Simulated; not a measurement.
# (LiF)12 cage of four- and six-membered rings (Li12F12): one molecule under many settings

Aim: run (LiF)12 cage of four- and six-membered rings (Li12F12) under a spread of inputs, and see what each costs and gives.

Program: an electronic-structure code, Gaussian basis. Level of theory: the settings change from run to run. These are calculated values, not measurements.

4 further runs of the same task are left out: 4 that didn't finish. Runs told in other sessions of the task aren't counted.

**1. The relaxed structure**

The structure was relaxed beforehand with PBE0-D4/def2-SVP.

24 atoms, charge 0, spin multiplicity 1.

Atoms are counted from 1 here; the program's logs count them from 0.

Bond lengths: Li1–F2 1.804 Å, Li1–F4 1.804 Å, Li1–F8 1.754 Å, F2–Li3 1.804 Å, F2–Li12 1.754 Å, Li3–F4 1.804 Å, Li3–F16 1.754 Å, F4–Li5 1.754 Å, Li5–F6 1.804 Å, Li5–F18 1.804 Å, F6–Li7 1.754 Å, F6–Li19 1.804 Å, Li7–F8 1.804 Å, Li7–F10 1.804 Å, F8–Li9 1.804 Å, Li9–F10 1.804 Å, Li9–F11 1.754 Å, F10–Li21 1.754 Å and more. Angles: F2–Li1–F4 94.5°, F2–Li1–F8 121.7°, F4–Li1–F8 121.6°, Li1–F2–Li3 85.4°, Li1–F2–Li12 117.8°, Li3–F2–Li12 117.9°, F2–Li3–F4 94.5°, F2–Li3–F16 121.6°, F4–Li3–F16 121.7°, Li1–F4–Li3 85.4°, Li1–F4–Li5 117.8°, Li3–F4–Li5 117.9°, F4–Li5–F6 121.7°, F4–Li5–F18 121.6°, F6–Li5–F18 94.5°, Li5–F6–Li7 117.8°, Li5–F6–Li19 85.4°, Li7–F6–Li19 117.9° and more.

Coordinates:

```xyz
24

Li   -2.67770    0.71031   -0.11911
F    -2.56621   -0.60141    1.11474
Li   -1.68555    0.61438    2.11580
F    -1.88041    1.95138    0.91992
Li   -0.42900    2.72275    0.30740
F     0.11994    2.49498   -1.39620
Li   -0.69133    1.27632   -2.36246
F    -2.18899    0.45312   -1.78383
Li   -1.32610   -1.08021   -2.18343
F     0.13312   -0.25327   -2.84862
F    -1.19434   -2.39019   -1.02430
Li   -1.71622   -2.07087    0.67306
F    -0.11788   -2.49485    1.39527
Li    0.42828   -2.72271   -0.30919
Li    0.69257   -1.27668    2.36271
F    -0.13335    0.25208    2.84832
Li    1.32522    1.08049    2.18343
F     1.19302    2.39092    1.02494
Li    1.71717    2.07160   -0.67166
F     2.18971   -0.45219    1.78442
Li    1.68560   -0.61408   -2.11600
F     1.88035   -1.95178   -0.92091
Li    2.67675   -0.71130    0.11938
F     2.56538    0.60122   -1.11366
```

**2. RPA/6-31G**

Contents of in.yaml:

```yaml
crystal:
  periodic: [false, false, false]
  atoms:
    - {symbol: Li, position_ang: [-2.677696, 0.710310, -0.119111]}
    - {symbol: F, position_ang: [-2.566213, -0.601412, 1.114739]}
    - {symbol: Li, position_ang: [-1.685554, 0.614381, 2.115800]}
    - {symbol: F, position_ang: [-1.880407, 1.951384, 0.919918]}
    - {symbol: Li, position_ang: [-0.429003, 2.722752, 0.307400]}
    - {symbol: F, position_ang: [0.119938, 2.494980, -1.396202]}
    - {symbol: Li, position_ang: [-0.691326, 1.276323, -2.362465]}
    - {symbol: F, position_ang: [-2.188987, 0.453116, -1.783830]}
    - {symbol: Li, position_ang: [-1.326103, -1.080207, -2.183431]}
    - {symbol: F, position_ang: [0.133117, -0.253267, -2.848619]}
    - {symbol: F, position_ang: [-1.194344, -2.390195, -1.024300]}
    - {symbol: Li, position_ang: [-1.716217, -2.070867, 0.673064]}
    - {symbol: F, position_ang: [-0.117878, -2.494853, 1.395267]}
    - {symbol: Li, position_ang: [0.428277, -2.722708, -0.309191]}
    - {symbol: Li, position_ang: [0.692572, -1.276682, 2.362706]}
    - {symbol: F, position_ang: [-0.133346, 0.252080, 2.848317]}
    - {symbol: Li, position_ang: [1.325217, 1.080491, 2.183429]}
    - {symbol: F, position_ang: [1.193023, 2.390919, 1.024942]}
    - {symbol: Li, position_ang: [1.717167, 2.071600, -0.671657]}
    - {symbol: F, position_ang: [2.189709, -0.452188, 1.784420]}
    - {symbol: Li, position_ang: [1.685601, -0.614082, -2.115999]}
    - {symbol: F, position_ang: [1.880349, -1.951784, -0.920913]}
    - {symbol: Li, position_ang: [2.676748, -0.711305, 0.119380]}
    - {symbol: F, position_ang: [2.565376, 0.601216, -1.113656]}
basis:
  gaussian: {orbitals: 6-31G}
hamiltonian: {xc: {name: r2SCAN}}
correlation: {method: rpa}
scf: {omitted_lower_state_checks: [starts]}
```

The run is started by

```sh
$ dft run in.yaml --threads 4 --pin off --events-out ev --progress --plain --max-ram 6963MiB
```

The program printed:

```text
Functional definition: r2SCAN
  name "r2SCAN"
  cite "Furness, Kaplan, Ning, Perdew & Sun, J. Phys. Chem. Lett. 11, 8208 (2020) doi:10.1021/acs.jpclett.0c02405"
  cite "Furness, Kaplan, Ning, Perdew & Sun, J. Phys. Chem. Lett. 11, 9248 (2020) doi:10.1021/acs.jpclett.0c03077"
  parent r2scan
  parameter k0 = 0.174
  parameter k1 = 0.065
  parameter a1 = 4.9479
  exchange = r2scan_x(k0 = k0, k1 = k1, a1 = a1)
  correlation = r2scan_c
these checks for a lower state are left out or cut short: starts
2412 factors; integrals over basis functions are off by at most 9.2e-5 eV
mean field evaluation 1: about -35063.4967 eV, gradient 1.3e2 eV
mean field evaluation 2: about -35063.5062 eV, gradient 1.3e2 eV
mean field evaluation 4: about -35089.0489 eV, gradient 4.6e0 eV
mean field evaluation 8: about -35089.0269 eV, gradient 2.2e-1 eV
mean field evaluation 16: about -35089.0270 eV, gradient 2.6e-5 eV
mean field -35089.02697477 eV, -1289.4979571260 hartree, gradient 2.0e-6 eV, S^2 0.000000; 0 other end points of the search recorded, 0 dependent functions left out
12 core orbitals not correlated: weight in the atoms' cores, before any rotation towards them, 1.000 or more for the frozen orbitals, at most 0.000 for the correlated occupied ones
reference -34947.24625926 eV, -1284.2876119336 hartree; 60, 60 occupied and 144, 144 virtual orbitals, 2412 factors
Total energy: -35006.33072348 eV, -1286.4589259445 hartree
Checks for a lower state left out: starts
```

Run time: 42 s. Hardware: 4 threads of Arm Neoverse V2, shared host; peak memory 0.9 GiB.

**3. B97/6-31G**

Options: density fitting with def2-universal-jkfit.

in.yaml: that of step 2 with these lines changed.

```diff
@@ -28,5 +28,3 @@
 basis:
-  gaussian: {orbitals: 6-31G}
-hamiltonian: {xc: {name: r2SCAN}}
-correlation: {method: rpa}
-scf: {omitted_lower_state_checks: [starts]}
+  gaussian: {orbitals: 6-31G, fitting: {mean_field: def2-universal-jkfit}}
+hamiltonian: {xc: {name: B97}}
```

The command is unchanged.

The program printed (excerpt; [...] marks lines left out):

```text
Functional definition: B97
  name "B97"
  cite "Becke, J. Chem. Phys. 107, 8554 (1997) doi:10.1063/1.475007"
[...]
      + integral(e_c_pw_opposite_spin*poly(b97_u_opposite, cos0, cos1, cos2))
1536 factors; integrals over basis functions are off by at most 1.5e-3 eV
[...]
mean field -35093.80129050 eV, -1289.6734099931 hartree, gradient 5.3e-6 eV, S^2 0.000000; 0 other end points of the search recorded, 0 dependent functions left out
reference -35093.80133045 eV, -1289.6734114612 hartree; 72, 72 occupied and 144, 144 virtual orbitals, 1536 factors
Total energy: -35093.80133045 eV, -1289.6734114612 hartree
```

Run time: 28 s. Hardware: 4 threads of Arm Neoverse V2, shared host; peak memory 1.1 GiB.

**4. PBE0/def2-SVPD**

in.yaml: that of step 3 with these lines changed.

```diff
@@ -28,3 +28,5 @@
 basis:
-  gaussian: {orbitals: 6-31G, fitting: {mean_field: def2-universal-jkfit}}
-hamiltonian: {xc: {name: B97}}
+  gaussian: {orbitals: def2-SVPD}
+hamiltonian: {xc: {name: PBE0}}
+scf: {omitted_lower_state_checks: [starts]}
+output: {forces: true}
```

Launched as before.

The program printed (excerpt; [...] marks lines left out):

```text
Functional definition: PBE0
  name "PBE0"
  cite "Adamo & Barone, J. Chem. Phys. 110, 6158 (1999) doi:10.1063/1.478522"
  cite "Perdew, Burke & Ernzerhof, Phys. Rev. Lett. 77, 3865 (1996) doi:10.1103/PhysRevLett.77.3865"
  parent pbe
[...]
4656 factors; integrals over basis functions are off by at most 7.4e-5 eV
[...]
mean field -35044.03598582 eV, -1287.8445687783 hartree, gradient 1.9e-5 eV, S^2 0.000000; 0 other end points of the search recorded, 0 dependent functions left out
[...]
reference -35044.03608982 eV, -1287.8445726002 hartree; 72, 72 occupied and 348, 348 virtual orbitals, 4656 factors
Total energy: -35044.03608982 eV, -1287.8445726002 hartree
Atom 0 at    -2.677696     0.710310    -0.119111 Å, force    -0.040622     0.011713     0.003358 eV/Å
Atom 1 at    -2.566213    -0.601412     1.114739 Å, force    -0.155107    -0.054018     0.066589 eV/Å
[...]
Atom 15 at    -0.133346     0.252080     2.848317 Å, force    -0.025625     0.020959     0.174383 eV/Å
Atom 16 at     1.325217     1.080491     2.183429 Å, force     0.020203     0.011719     0.035301 eV/Å
Atom 17 at     1.193023     2.390919     1.024942 Å, force     0.077926     0.139298     0.078065 eV/Å
Atom 18 at     1.717167     2.071600    -0.671657 Å, force     0.022758     0.034034    -0.009611 eV/Å
Atom 19 at     2.189709    -0.452188     1.784420 Å, force     0.145364    -0.032150     0.097110 eV/Å
Atom 20 at     1.685601    -0.614082    -2.115999 Å, force     0.029099    -0.009930    -0.028716 eV/Å
Atom 21 at     1.880349    -1.951784    -0.920913 Å, force     0.104617    -0.133445    -0.052213 eV/Å
Atom 22 at     2.676748    -0.711305     0.119380 Å, force     0.041319    -0.010336    -0.002894 eV/Å
Atom 23 at     2.565376     0.601216    -1.113656 Å, force     0.155836     0.054183    -0.066846 eV/Å
Dipole moment:    -0.000519     0.000039    -0.000136 e Å
Checks for a lower state left out: starts
```

Run time: 58 s. Hardware: 4 threads of Arm Neoverse V2, shared host; peak memory 4.6 GiB.

Largest force 0.179 eV/Å, dipole 0.00 D.

**5. The runs in one table**

| level | charge | multiplicity | geometry | functions | energy (eV) | time |
| --- | --- | --- | --- | --- | --- | --- |
| RPA/6-31G | 0 | 1 | relaxed | 216 | -35006.331 | 42 s |
| B97/6-31G | 0 | 1 | relaxed | 216 | -35093.801 | 28 s |
| PBE0/def2-SVPD | 0 | 1 | relaxed | 420 | -35044.036 | 58 s |

**6. Outcome**

| quantity | value |
| --- | --- |
| runs | 3 |
| quickest | B97/6-31G, 28 s |
| slowest | PBE0/def2-SVPD, 58 s |
| spread of total energies, same state and geometry | 87.5 eV |

What this shows: PBE0/def2-SVPD took 2 times as long as B97/6-31G. The jobs differ in tasks and options as well as level. The totals spread over 87 eV; they can't be compared across methods or bases. At the PBE0-D4/def2-SVP geometry and in the same state, the sound runs without point charges leave forces up to 0.18 eV/Å (PBE0/def2-SVPD).
